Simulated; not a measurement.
# Ta3Ru: symmetry broken, then relaxed, part 4 of 4

The task, for Ta3Ru: break the symmetry and see whether a relaxation comes back and disturb the structure and relax it again.

DFT LDA, scalar-relativistic, plane waves, PAW. Earlier steps stand in the parts before.

**14. Relaxation of the disturbed structure**

Input file input.yaml:

```yaml
crystal:
  lattice:
    - [0.0, 3.1721138539, 3.1721138539]
    - [3.1721138539, 0.0, 3.1721138539]
    - [3.1721138539, 3.1721138539, 0.0]
  atoms:
    - { symbol: Ta, position: [0.2477474169, 0.2514963669, 0.2530948619] }
    - { symbol: Ta, position: [0.7567577493, 0.7455108993, 0.7407154142] }
    - { symbol: Ta, position: [0.4977474169, 0.5014963669, 0.5030948619] }
    - { symbol: Ru, position: [-0.0022525831, 0.0014963669, 0.0030948619] }
basis:
  ecutwfc: 420
kpoints:
  mp_grid: { grid: [10, 10, 10] }
hamiltonian:
  xc: lda
scf:
  occupations: { method: gaussian, width: 0.15 }
output:
  forces: true
  stress: true
  eigenvalues: true
relax:
  adjacent_minimum: "off"
  f_tol: 0.01
  max_steps: 80
  cell: { stress_tol: 0.1 }
```

Run with:

```bash
$ dft run input.yaml --threads 2 --pin off --max-ram 5120MiB --backend cpu --events-out ev --progress --plain --runs-dir out
```

Standard output:

```text
Warning: RAYON_NUM_THREADS=2 ignored (pool sized by the plan → 2); use --threads N
Engine: dft, aarch64-unknown-linux-gnu
Pseudopotentials: kind: paw
Pseudopotential: Ta, paw, valence charge 13, recommended cutoff 420 eV (normal), Ta.paw
Pseudopotential: Ru, paw, valence charge 16, recommended cutoff 420 eV (normal), Ru.paw
Functional definition: SPW92
  exchange = slater_x
  correlation = pw_c
Crystal: 4 atoms, lattice volume = 63.838 Å³
Basis set: ecut = 420 eV, 1243 PW (Γ)
Bands: 33, of which v1, the nominal top of the filled ones, is band 28 counted from 1 (27 counted from 0)
Symmetry: 1 space group operations
Space group: P1 (ITA 1), of the structure as read, at distance tolerance 4.0e-5 Å
k-points: 504 of 1000 (time reversal used)
Non-local potential: Ta, projectors of the file, l = 0: 3, l = 1: 2, l = 2: 2, l = 3: 1
Non-local potential: Ru, projectors of the file, l = 0: 3, l = 1: 2, l = 2: 2, l = 3: 1
PAW form: soft (Blöchl's): semilocal exchange-correlation on the pseudo side does not see the compensation charge
PAW frozen core: Ta, regenerated for the run's functional, and the local potential with it (the file was generated under x = pbe(κ = 0.804, μ = 0.2195149727645171), c = pbe(β = 0.06672455060314922))
PAW frozen core: Ru, regenerated for the run's functional, and the local potential with it (the file was generated under x = pbe(κ = 0.804, μ = 0.2195149727645171), c = pbe(β = 0.06672455060314922))
PAW one-centre angular grid: Ta, 590 points (default); XC on 64 Gauss nodes
PAW one-centre angular grid: Ru, 590 points (default); XC on 64 Gauss nodes
Initial density: superposition of atomic densities (neutral atoms: chi_scale 0, normalization atom), corrected by the library's trained network
Initial wavefunctions: pseudopotential atomic-orbital guess
Functional: x = slater, c = lda
SCF iter   1: F=—  HF=-34807.011970 eV  |F-HF|=—  |Δ(HF+E_count)|=         —  Δρ=1.12e-2  dr2=1.31e-1  ethr=1.77e-3  ⟨swp⟩=4.6  Hψ=58866  notcnv=0
preconditioner: auto → Kerker (q_TF=auto, 2.661 Å⁻¹)  [metal: Δε(μ)=0.016 eV  Ē_g=4.640 eV  σ=0.150 eV  W_gap=0.06  n_scr=14 (ndim 8)  ℏωp=22.3 eV  f_vac=0.000  D(μ)=2.09/eV (n_scr^D=14)]
SCF iter   2: F=—  HF=-34806.999654 eV  |F-HF|=—  |Δ(HF+E_count)|=   1.23e-2  Δρ=5.45e-3  dr2=3.02e-2  ethr=2.38e-4  ⟨swp⟩=1.0  Hψ=20665  notcnv=0  defer=1
SCF iter   3: F=—  HF=-34806.995505 eV  |F-HF|=—  |Δ(HF+E_count)|=   4.15e-3  Δρ=8.47e-4  dr2=4.83e-4  ethr=5.49e-5  ⟨swp⟩=2.0  Hψ=20019  notcnv=0  defer=1
SCF iter   4: F=—  HF=-34806.995382 eV  |F-HF|=—  |Δ(HF+E_count)|=   1.23e-4  Δρ=1.03e-4  dr2=5.78e-6  ethr=8.78e-7  ⟨swp⟩=2.0  Hψ=24720  notcnv=0  defer=1
SCF iter   5: F=—  HF=-34806.995383 eV  |F-HF|=—  |Δ(HF+E_count)|=   9.20e-7  Δρ=2.74e-5  dr2=5.46e-7  ethr=1.05e-8  ⟨swp⟩=2.0  Hψ=27126  notcnv=0  defer=1
SCF iter   6: F=-34806.995383 eV  HF=-34806.995383 eV  |F-HF|=1.34e-8  |Δ(HF+E_count)|=   5.12e-8  Δρ=4.62e-6  dr2=1.64e-8  ethr=1.82e-10  ⟨swp⟩=8.1  Hψ=67788  notcnv=0
SCF 1 converged in 6 iterations: F = -34806.995383 eV  dr2 = 1.64e-8
relax step   1: F+E_penalty+E_count = -34806.99538251 eV  Δ(F+E_penalty+E_count) = +0.000e0 eV  max|allowed force component| = 8.346e-1 eV/Å  Δτ_max = 0.0000 Å  P = +0.192 GPa  Ω = 63.838 Å³  (6 SCF iters, dr2 threshold 1.00e-7 eV, accepted)
Crystal: 4 atoms, lattice volume = 63.622 Å³
Initial density: handed on by an earlier stage of this run
Initial wavefunctions: those handed on with the density
iter 1 solved again at ethr=2.30e-4 eV; its pass at ethr=3.10e-3 eV (dr2=1.27e-1 eV) is discarded
SCF iter   1: F=—  HF=-34806.981216 eV  |F-HF|=—  |Δ(HF+E_count)|=         —  Δρ=1.14e-2  dr2=1.33e-1  ethr=2.30e-4  ⟨swp⟩=1.0  Hψ=76447  notcnv=0
preconditioner: auto → Kerker (q_TF=auto, 2.663 Å⁻¹)  [metal: Δε(μ)=0.001 eV  Ē_g=4.677 eV  σ=0.150 eV  W_gap=0.00  n_scr=14 (ndim 8)  ℏωp=22.3 eV  f_vac=0.000  D(μ)=2.21/eV (n_scr^D=14)]
SCF iter   2: F=—  HF=-34806.954897 eV  |F-HF|=—  |Δ(HF+E_count)|=   2.63e-2  Δρ=6.65e-3  dr2=4.96e-2  ethr=2.30e-4  ⟨swp⟩=1.0  Hψ=16632  notcnv=0
SCF iter   3: F=—  HF=-34806.938910 eV  |F-HF|=—  |Δ(HF+E_count)|=   1.60e-2  Δρ=8.23e-4  dr2=4.15e-4  ethr=9.02e-5  ⟨swp⟩=2.0  Hψ=22810  notcnv=0
SCF iter   4: F=—  HF=-34806.938828 eV  |F-HF|=—  |Δ(HF+E_count)|=   8.17e-5  Δρ=1.14e-4  dr2=6.70e-6  ethr=7.54e-7  ⟨swp⟩=2.0  Hψ=24956  notcnv=0
SCF iter   5: F=—  HF=-34806.938829 eV  |F-HF|=—  |Δ(HF+E_count)|=   8.91e-7  Δρ=3.10e-5  dr2=6.39e-7  ethr=1.22e-8  ⟨swp⟩=2.0  Hψ=30439  notcnv=0
SCF iter   6: F=-34806.938829 eV  HF=-34806.938829 eV  |F-HF|=9.13e-9  |Δ(HF+E_count)|=   1.17e-7  Δρ=6.24e-6  dr2=2.02e-8  ethr=7.27e-10  ⟨swp⟩=6.1  Hψ=65486  notcnv=0
SCF 2 converged in 6 iterations: F = -34806.938829 eV  dr2 = 2.02e-8
relax step   2: F+E_penalty+E_count = -34806.93882913 eV  Δ(F+E_penalty+E_count) = +5.655e-2 eV  max|allowed force component| = 1.389e0 eV/Å  Δτ_max = 0.1179 Å  P = +1.451 GPa  Ω = 63.622 Å³  energy of the carried Pulay correction = +5.876e-5 eV  (6 SCF iters, dr2 threshold 4.00e-7 eV, rejected (line search))
Crystal: 4 atoms, lattice volume = 63.846 Å³
iter 1 solved again at ethr=1.09e-4 eV; its pass at ethr=3.10e-3 eV (dr2=6.02e-2 eV) is discarded
SCF iter   1: F=—  HF=-34807.040302 eV  |F-HF|=—  |Δ(HF+E_count)|=         —  Δρ=7.51e-3  dr2=5.92e-2  ethr=1.09e-4  ⟨swp⟩=1.0  Hψ=73788  notcnv=0
preconditioner: auto → Kerker (q_TF=auto, 2.661 Å⁻¹)  [metal: Δε(μ)=0.003 eV  Ē_g=4.666 eV  σ=0.150 eV  W_gap=0.01  n_scr=14 (ndim 8)  ℏωp=22.3 eV  f_vac=0.000  D(μ)=2.11/eV (n_scr^D=14)]
SCF iter   2: F=—  HF=-34807.028472 eV  |F-HF|=—  |Δ(HF+E_count)|=   1.18e-2  Δρ=4.40e-3  dr2=2.23e-2  ethr=1.08e-4  ⟨swp⟩=1.0  Hψ=16638  notcnv=0
SCF iter   3: F=—  HF=-34807.021212 eV  |F-HF|=—  |Δ(HF+E_count)|=   7.26e-3  Δρ=5.36e-4  dr2=1.64e-4  ethr=4.05e-5  ⟨swp⟩=2.0  Hψ=22843  notcnv=0
SCF iter   4: F=—  HF=-34807.021182 eV  |F-HF|=—  |Δ(HF+E_count)|=   3.05e-5  Δρ=6.52e-5  dr2=1.83e-6  ethr=2.98e-7  ⟨swp⟩=2.0  Hψ=25763  notcnv=0
SCF iter   5: F=—  HF=-34807.021181 eV  |F-HF|=—  |Δ(HF+E_count)|=   8.82e-7  Δρ=1.56e-5  dr2=1.42e-7  ethr=3.33e-9  ⟨swp⟩=2.1  Hψ=29839  notcnv=0
SCF iter   6: F=—  HF=-34807.021181 eV  |F-HF|=—  |Δ(HF+E_count)|=   2.44e-8  Δρ=3.60e-6  dr2=6.42e-9  ethr=2.58e-10  ⟨swp⟩=2.0  Hψ=21768  notcnv=0
SCF iter   7: F=—  HF=-34807.021181 eV  |F-HF|=—  |Δ(HF+E_count)|=   1.08e-9  Δρ=6.57e-7  dr2=2.23e-10  ethr=1.17e-11  ⟨swp⟩=2.0  Hψ=30136  notcnv=0
SCF iter   8: F=-34807.021181 eV  HF=-34807.021181 eV  |F-HF|=7.28e-12  |Δ(HF+E_count)|=  4.37e-11  Δρ=1.49e-7  dr2=7.75e-12  ethr=1.00e-12  ⟨swp⟩=4.6  Hψ=60747  notcnv=0
the search or the solves at the SCF's close seem to have found levels that the self-consistency loop had missed (the run counts 1). By its estimate they hold under 1e-12 electrons; where the run keeps them, the occupations were computed again with them
SCF 3 converged in 8 iterations: F = -34807.021181 eV  dr2 = 7.75e-12
relax step   3: F+E_penalty+E_count = -34807.02118090 eV  Δ(F+E_penalty+E_count) = -2.580e-2 eV  max|allowed force component| = 5.180e-4 eV/Å  Δτ_max = 0.0450 Å  P = -0.048 GPa  Ω = 63.846 Å³  energy of the carried Pulay correction = -2.424e-6 eV  (8 SCF iters, accepted)
Crystal: 4 atoms, lattice volume = 63.833 Å³
iter 1 solved again at ethr=1.59e-8 eV; its pass at ethr=3.10e-3 eV (dr2=8.75e-6 eV) is discarded
SCF iter   1: F=—  HF=-34807.021199 eV  |F-HF|=—  |Δ(HF+E_count)|=         —  Δρ=9.91e-5  dr2=8.74e-6  ethr=1.59e-8  ⟨swp⟩=2.4  Hψ=80575  notcnv=0
preconditioner: auto → Kerker (q_TF=auto, 2.661 Å⁻¹)  [metal: Δε(μ)=0.051 eV  Ē_g=4.665 eV  σ=0.150 eV  W_gap=0.19  n_scr=14 (ndim 8)  ℏωp=22.3 eV  f_vac=0.000  D(μ)=2.10/eV (n_scr^D=14)]
SCF iter   2: F=—  HF=-34807.021198 eV  |F-HF|=—  |Δ(HF+E_count)|=   9.76e-7  Δρ=4.95e-5  dr2=2.00e-6  ethr=1.59e-8  ⟨swp⟩=1.0  Hψ=16633  notcnv=0
SCF iter   3: F=—  HF=-34807.021197 eV  |F-HF|=—  |Δ(HF+E_count)|=   3.78e-7  Δρ=7.43e-6  dr2=4.82e-8  ethr=3.64e-9  ⟨swp⟩=1.0  Hψ=16654  notcnv=0
iter 4 did not close the SCF: its close was put off for the readings that it lacked (scf_convergence_deferred on its scf_iter line)
SCF iter   4: F=-34807.021197 eV  HF=-34807.021197 eV  |F-HF|=6.77e-10  |Δ(HF+E_count)|=   1.49e-8  Δρ=1.66e-6  dr2=1.40e-9  ethr=8.77e-11  ⟨swp⟩=2.0  Hψ=21554  notcnv=0
iter 5 did not close the SCF: its close was put off for the readings that it lacked (scf_convergence_deferred on its scf_iter line)
SCF iter   5: F=-34807.021197 eV  HF=-34807.021197 eV  |F-HF|=2.18e-11  |Δ(HF+E_count)|=  3.86e-10  Δρ=3.26e-7  dr2=4.45e-11  ethr=2.54e-12  ⟨swp⟩=2.0  Hψ=29483  notcnv=0
SCF iter   6: F=-34807.021197 eV  HF=-34807.021197 eV  |F-HF|=0.00e0  |Δ(HF+E_count)|=  1.46e-11  Δρ=6.24e-8  dr2=2.00e-12  ethr=1.00e-12  ⟨swp⟩=1.0  Hψ=35315  notcnv=0
SCF 4 converged in 6 iterations: F = -34807.021197 eV  dr2 = 2.00e-12
relax step   4: F+E_penalty+E_count = -34807.02119732 eV  Δ(F+E_penalty+E_count) = -1.642e-5 eV  max|allowed force component| = 9.701e-6 eV/Å  Δτ_max = 0.0000 Å  P = +0.006 GPa  Ω = 63.833 Å³  energy of the carried Pulay correction = +1.280e-6 eV  (6 SCF iters, dr2 threshold 3.21e-8 eV, accepted)
Initial wavefunctions: pseudopotential atomic-orbital guess (no wavefunctions were taken with the density)
iter 1 solved again at ethr=7.75e-8 eV; its pass at ethr=3.10e-3 eV (dr2=4.26e-5 eV) is discarded
SCF iter   1: F=—  HF=-34807.021197 eV  |F-HF|=—  |Δ(HF+E_count)|=         —  Δρ=7.42e-7  dr2=3.53e-10  ethr=7.75e-8  ⟨swp⟩=3.7  Hψ=109556  notcnv=0
eigensolver tolerance schedule: the retry pair's looser diagonalisation over-reported the residual by 120839.03 of it (diagonalisation noise at an unbounded share of the residual, at the tolerance the schedule requests for it); recorded, not acted on — ethr = c·dr2/N_el stays at c = 1.0e-1
SCF iter   2: F=—  HF=-34807.021197 eV  |F-HF|=—  |Δ(HF+E_count)|=   7.89e-7  Δρ=3.70e-7  dr2=8.09e-11  ethr=1.00e-12  ⟨swp⟩=3.9  Hψ=43178  notcnv=0
iter 3 did not close the SCF: its close was put off for the readings that it lacked (scf_convergence_deferred on its scf_iter line)
SCF iter   3: F=-34807.021197 eV  HF=-34807.021197 eV  |F-HF|=1.46e-11  |Δ(HF+E_count)|=  1.46e-11  Δρ=2.38e-7  dr2=3.13e-11  ethr=1.00e-12  ⟨swp⟩=1.0  Hψ=16632  notcnv=0
iter 4 did not close the SCF: its close was put off for the readings that it lacked (scf_convergence_deferred on its scf_iter line)
SCF iter   4: F=-34807.021197 eV  HF=-34807.021197 eV  |F-HF|=1.46e-11  |Δ(HF+E_count)|=    0.00e0  Δρ=4.60e-8  dr2=1.13e-12  ethr=1.00e-12  ⟨swp⟩=1.0  Hψ=16632  notcnv=0
iter 5 did not close the SCF: its close was put off for the readings that it lacked (scf_convergence_deferred on its scf_iter line)
SCF iter   5: F=-34807.021197 eV  HF=-34807.021197 eV  |F-HF|=0.00e0  |Δ(HF+E_count)|=    0.00e0  Δρ=2.38e-8  dr2=3.55e-13  ethr=1.00e-12  ⟨swp⟩=1.0  Hψ=16632  notcnv=0
iter 6 did not close the SCF: its close was put off for the readings that it lacked (scf_convergence_deferred on its scf_iter line)
SCF iter   6: F=-34807.021197 eV  HF=-34807.021197 eV  |F-HF|=7.28e-12  |Δ(HF+E_count)|=  7.28e-12  Δρ=9.81e-9  dr2=6.20e-14  ethr=1.00e-12  ⟨swp⟩=1.0  Hψ=16632  notcnv=0
SCF iter   7: F=-34807.021197 eV  HF=-34807.021197 eV  |F-HF|=1.46e-11  |Δ(HF+E_count)|=    0.00e0  Δρ=7.71e-9  dr2=3.84e-14  ethr=1.00e-12  ⟨swp⟩=1.4  Hψ=35943  notcnv=0
SCF 5 converged in 7 iterations: F = -34807.021197 eV  dr2 = 3.84e-14
relax step   5: F+E_penalty+E_count = -34807.02119732 eV  Δ(F+E_penalty+E_count) = -7.276e-12 eV  max|allowed force component| = 9.525e-6 eV/Å  Δτ_max = 0.0000 Å  P = +0.006 GPa  Ω = 63.833 Å³  stress off target by 1.37e-2 GPa  SCF on the basis re-selected at this cell (its energy is not comparable with the rows above)  (7 SCF iters)
basis re-selected at this cell: Δ(F+E_penalty+E_count) = -7.276e-12 eV, ΔP = -0.000 GPa vs the last step (what re-selecting the basis moved, of the pressure what is left beyond the Pulay correction that the steps carried, after the strain that the cell walked since its last selection, with what the two solves' SCF thresholds leave and, on support functions, any second-order correction that the steps lacked; it is no measure of the basis error at this ecutwfc). This SCF's stress stands 1.37e-2 GPa from its target on what of the cell is left free (relax.cell.stress_tol is 1.00e-1 GPa) and its largest allowed force component is 9.53e-6 eV/Å (relax.f_tol is 1.00e-2 eV/Å): within both
SCF converged after 7 iterations
Free energy (F): -34807.021197 eV
Harris-Foulkes:  -34807.021197 eV  (|F-HF|=1.46e-11)
Internal energy: -34806.997613 eV  (E = F + TS)
E sigma→0 (E₀):  -34807.009405 eV
Entropy (-TS):   -0.023585 eV (-5.896 meV/atom)
Fermi energy:    20.805129 eV
--- Per-component energies (eV) ---
  E_band       = -331.975891
  E_kinetic    = 1620.359959
  E_local      = -2937.440592  (includes V_loc(G=0)·N_el)
  E_nonlocal   = 411.805811
  E_hartree    = 1004.339982
  E_xc         = -843.107837
  E_vxc        = -855.030818  (∫ρ·V_xc dr)
  E_paw        = -27789.239381  (= ΣΔE_a)
  E_vpaw       = -580.350471  (= ΣTr[D̂ρ^β])
  E_aug_tail   = 0.000249  (compensation charges beyond the density's cutoff)
  E_ewald      = -6275.064197
  E_core_change = 1.348393  (= ΣΔE_core)
  E_smearing   = -0.023585  (= −TS)
  E_closure    = -0.000000  (closes the sum)
  Σ components = -34807.021197   (vs F -34807.021197, Δ=0.00e0)
--- Forces (eV/Å), atoms counted from 1 ---
  atom   1  Ta    -0.00000744     0.00000475    -0.00000624
  atom   2  Ta     0.00000953     0.00000544    -0.00000545
  atom   3  Ta    -0.00000373    -0.00000608     0.00000682
  atom   4  Ru     0.00000165    -0.00000410     0.00000487
  max |Σ_I F_I| component: 1.63e-9 eV/Å
--- Stress (GPa, compression-positive) ---
        0.013725      -0.000025       0.000026
       -0.000025       0.001668      -0.000028
        0.000026      -0.000028       0.001498
  P = ⅓ Tr σ = 0.0056 GPa (0.056 kbar)
--- Band table (eV; the first three rows and the last of 504) ---
  k-point 0: bands = ["-51.8431", "-46.5780", "-46.5175", "-45.8938", "-21.9055", "-21.9055", "-21.9054", "-13.2654", "-13.2653", "-13.2653", "-13.2454", "-13.2454", "-13.2452", "-12.3186", "-12.3186", "-12.3186", "12.4707", "15.7130", "15.7131", "18.0152", "18.0152", "18.0153", "18.9112", "18.9112", "18.9116", "20.5984", "20.5988", "20.5988", "21.8213", "21.8214", "25.4910", "25.4914", "26.0159"]
  k-point 1: bands = ["-51.8430", "-46.5758", "-46.5185", "-45.8953", "-21.9057", "-21.9057", "-21.9053", "-13.3460", "-13.3078", "-13.3077", "-13.2065", "-13.2065", "-13.1487", "-12.3360", "-12.3141", "-12.3141", "12.6512", "15.8293", "15.8295", "17.7442", "17.9627", "17.9628", "18.9246", "18.9355", "18.9357", "20.5218", "20.5221", "20.7210", "21.8479", "21.8480", "25.3971", "25.3974", "25.4421"]
  k-point 2: bands = ["-51.8429", "-46.5695", "-46.5215", "-45.8994", "-21.9063", "-21.9063", "-21.9050", "-13.3926", "-13.3561", "-13.3561", "-13.1677", "-13.1677", "-13.0725", "-12.3687", "-12.3024", "-12.3023", "13.1668", "16.1647", "16.1648", "17.3090", "17.8676", "17.8676", "18.6971", "18.9522", "18.9525", "20.2509", "20.2512", "21.0427", "21.9804", "21.9805", "23.5841", "24.9462", "24.9463"]
  k-point 503: bands = ["-51.8424", "-46.5441", "-46.5380", "-45.9103", "-21.9079", "-21.9078", "-21.9037", "-13.4311", "-13.4310", "-13.3451", "-13.1261", "-13.1180", "-13.1180", "-12.3691", "-12.2710", "-12.2710", "15.8451", "16.0658", "17.6219", "17.6220", "17.7684", "17.8737", "17.8739", "18.4150", "18.4152", "18.8104", "19.2286", "19.2289", "22.5650", "22.5651", "23.5765", "23.5769", "24.1291"]
--- Relaxed structure (4 steps of the walk, 3 accepted, 1 SCFs on fresh bases) ---
  F+E_penalty+E_count = -34807.02119732 eV   max|allowed force component| = 9.525e-6 eV/Å   (the final SCF, on the basis selected at the relaxed cell)
  cell:  # Å, volume = 63.8329 Å³
    - [-2.1636275680986843e-7, 3.17208826596634, 3.1720904898015934]
    - [3.1719299108316075, 8.5271968995304e-7, 3.1720894207191463]
    - [3.1719308330162, 3.1720881190684858, -6.946490264526047e-8]
  atoms:
    - { symbol: Ta, position: [0.24999993494134148, 0.25000016921806645, 0.24999998092810927] }
    - { symbol: Ta, position: [0.7500000862589378, 0.749999986413409, 0.7499998443936113] }
    - { symbol: Ta, position: [0.4999999702178655, 0.4999999532315542, 0.5000000985803676] }
    - { symbol: Ru, position: [8.5818552308128e-9, -1.0886302997580207e-7, 7.599791190671567e-8] }
```

It took 4.2 min on 2 threads of Arm Neoverse V2, shared host; peak memory 1.1 GiB.

Step by step:

| step | energy from step 1 (eV/cell) | largest force component (eV/Å) | pressure (GPa) | volume (Å³) |
| --- | --- | --- | --- | --- |
| 1 | 0.0000 | 0.8346 | 0.19 | 63.84 |
| 2 | 0.0566 | 1.3889 | 1.45 | 63.62 |
| 3 | -0.0258 | 0.0005 | -0.05 | 63.85 |
| 4 | -0.0258 | 0.0000 | 0.01 | 63.83 |
| 5 | -0.0258 | 0.0000 | 0.01 | 63.83 |

Step 1 is the start. Step 5 repeats the geometry before it on a plane-wave basis chosen anew for that cell, so its energy need not be comparable with the rows above. Step 2 was tried and not accepted.

Lengths and angles in the start's conventional setting:

|  | before | after | change |
| --- | --- | --- | --- |
| a (Å) | 7.770 | 7.770 | 0.0 % |
| b (Å) | 4.486 | 4.486 | 0.0 % |
| c (Å) | 4.486 | 4.486 | 0.0 % |
| volume (Å³/atom) | 15.96 | 15.96 | 0.0 % |
| shortest distance (Å) | 2.702 | 2.747 | +1.7 % |
| space group (0.01 Å) | Cm | Fm-3m | changed |

**15. Summary of results**

What follows sums up all 4 parts. Changes of volume or cell count from the first structure of part 1.

```
                                                                                                                               quantity                                                                                                value
                                                                        cost of the disturbance (symmetry broken, then relaxed, step 5)                                                                                      1025.2 meV/atom
                                                      end of the relaxation, from the reference (symmetry broken, then relaxed, step 5)                                                                                        -0.0 meV/atom
                                                                              final space group (symmetry broken, then relaxed, step 5)                                                            Fm-3m (tolerance 0.05 Å; reference Fm-3m)
                                                                                  volume change (symmetry broken, then relaxed, step 5)                                                                                              +0.04 %
                                                                       cost of the disturbance (symmetry broken, then relaxed, step 11)                                                                                         6.5 meV/atom
                                                     end of the relaxation, from the reference (symmetry broken, then relaxed, step 11)                                                                                        -0.0 meV/atom
                                                                             final space group (symmetry broken, then relaxed, step 11)                                                            Fm-3m (tolerance 0.05 Å; reference Fm-3m)
                                                                                 volume change (symmetry broken, then relaxed, step 11)                                                                                              -0.01 %
                                                     step 3, run with hubbard.sites [{species: Ru, l: d, u_eff: -5.0}] (against step 2)                                                                             converged, 11 SCF cycles
                                                                                      step 7, run with ecutrho_ratio 4 (against step 6)                                                                                         0.0 meV/atom
                                                                                           step 10, run with xc_grid 2 (against step 9)                                                                                         0.0 meV/atom
step 13, run with hubbard.sites [{species: Ru, l: d, u_eff: 6.0}], hubbard.double_counting fll, preconditioner kerker (against step 12)  +1.42 eV/atom; the pressure goes from 0.2 to 0.8 GPa; the largest force goes from 0.86 to 0.79 eV/Å
```

Symmetry broken, then relaxed, step 5: it comes back to the reference (within 1.5 meV/atom), so the structure resists this disturbance. Symmetry broken, then relaxed, step 11: the relaxation returns to the undisturbed structure, within 1.5 meV/atom: a sign of a true local minimum against this disturbance. Spin-orbit coupling is left out for Ta.
